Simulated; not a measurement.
# AlPt2: a trial structure relaxed, part 4 of 4

Where does this trial cell of AlPt2 go when cell and atoms are let free?

DFT PBE, scalar-relativistic, plane waves, PAW. Earlier steps stand in the parts before.

**5. A run with other settings**

The input, input.yaml:

```yaml
crystal:
  lattice:
    - [5.4626405361, 0.0, 0.0]
    - [0.0, 4.1061772965, 0.0]
    - [0.0, 0.0, 7.9915423638]
  atoms:
    - { symbol: Al, position: [0.8101113773, 0.75, 0.8965616375] }
    - { symbol: Al, position: [0.1898886227, 0.25, 0.1034383625] }
    - { symbol: Al, position: [0.3101113773, 0.75, 0.6034383625] }
    - { symbol: Al, position: [0.6898886227, 0.25, 0.3965616375] }
    - { symbol: Pt, position: [0.455469479, 0.75, 0.2901556405] }
    - { symbol: Pt, position: [0.544530521, 0.25, 0.7098443595] }
    - { symbol: Pt, position: [0.955469479, 0.75, 0.2098443595] }
    - { symbol: Pt, position: [0.044530521, 0.25, 0.7901556405] }
    - { symbol: Pt, position: [0.3396987168, 0.75, 0.9310938386] }
    - { symbol: Pt, position: [0.6603012832, 0.25, 0.0689061614] }
    - { symbol: Pt, position: [0.8396987168, 0.75, 0.5689061614] }
    - { symbol: Pt, position: [0.1603012832, 0.25, 0.4310938386] }
basis:
  ecutwfc: 420
kpoints:
  mp_grid: { grid: [1, 1, 1] }
hamiltonian:
  xc: pbe
scf:
  occupations: { method: gaussian, width: 0.1 }
  max_iter: 80
output:
  forces: true
  eigenvalues: true
  stress: true
```

Run with:

```
$ dft run input.yaml --threads 1 --pin off --max-ram 2560MiB --backend cpu --events-out ev --progress --plain --runs-dir out
```

Output, cut to the lines that bear on the results:

```text
Warning: RAYON_NUM_THREADS=1 ignored (pool sized by the plan → 1); use --threads N
[...]
Pseudopotentials: kind: paw
Pseudopotential: Al, paw, valence charge 3, recommended cutoff 420 eV (normal), Al.paw
Pseudopotential: Pt, paw, valence charge 18, recommended cutoff 420 eV (normal), Pt.paw
Functional definition: PBE
[...]
Crystal: 12 atoms, lattice volume = 179.255 Å³
[...]
  atom   4  Al     0.48436440     0.00000000     0.51465438
  atom   5  Pt     0.89811780    -0.00000000     1.22066346
  atom   6  Pt    -0.89811780     0.00000000    -1.22066346
  atom   7  Pt     0.89811780     0.00000000    -1.22066346
  atom   8  Pt    -0.89811780    -0.00000000     1.22066346
[...]
--- Stress (GPa, compression-positive) ---
        5.631798       0.000000       0.000000
        0.000000      -0.656269       0.000000
        0.000000       0.000000      -3.708740
  P = ⅓ Tr σ = 0.4223 GPa (4.223 kbar)
--- Band table (eV) ---
[...]
```

It took 1.2 s on 1 thread of Arm Neoverse V2, shared host; peak memory 0.32 GiB.

**6. A look at that input**

This run ends as converged. That alone doesn't make the input a sound one.

Look at the input: kpoints.mp_grid.grid is [1, 1, 1]. The zone is sampled at a single point, which suits only large cells or molecules.

To undo it: set kpoints.mp_grid.grid to [8, 10, 6].

| run | ending | energy change | pressure (GPa) | gap (eV) | force (eV/Å) | cycles | time |
| --- | --- | --- | --- | --- | --- | --- | --- |
| step 4 | converged | 0 | 0.0 | 0.00 | 0.00 | - | 11 min |
| altered | converged | +296.6 meV/atom | 0.4 | 0.23 | 1.52 | 8 | 1.2 s |

Changing the k-point mesh moves the energy by +296.6 meV/atom, and the pressure goes from 0.0 to 0.4 GPa, a gap of 0.23 eV opens on the mesh and the largest force goes from 0.00 to 1.52 eV/Å. Sampling errors of the energy have no fixed sign. A gap read on a mesh depends on which points the mesh holds, and a coarse mesh shifts the density too.

**7. Results**

This closing draws on all 4 parts. Changes of volume or cell count from the first structure of part 1.

```
                              quantity                                                                      value
symmetry at the end (tolerance 0.05 Å)                                                  space group Pnma (No. 62)
                     conventional cell  a = 5.463 Å, b = 4.106 Å, c = 7.992 Å, α = 90.00°, β = 90.00°, γ = 90.00°
                                volume                                                              14.94 Å³/atom
              energy over the elements                                                              -0.85 eV/atom
                       gap on the mesh                                                               none (metal)
```

In words: The space group Pnma (No. 62) is kept, and the volume per atom grows by 2.3 % from the first guess. A negative formation energy is needed for stability but isn't enough; other structures and compounds were not set against it here. No finished test with a distortion of lower symmetry is shown, so the end may be a saddle point. The runs treat Pt without spin-orbit coupling.
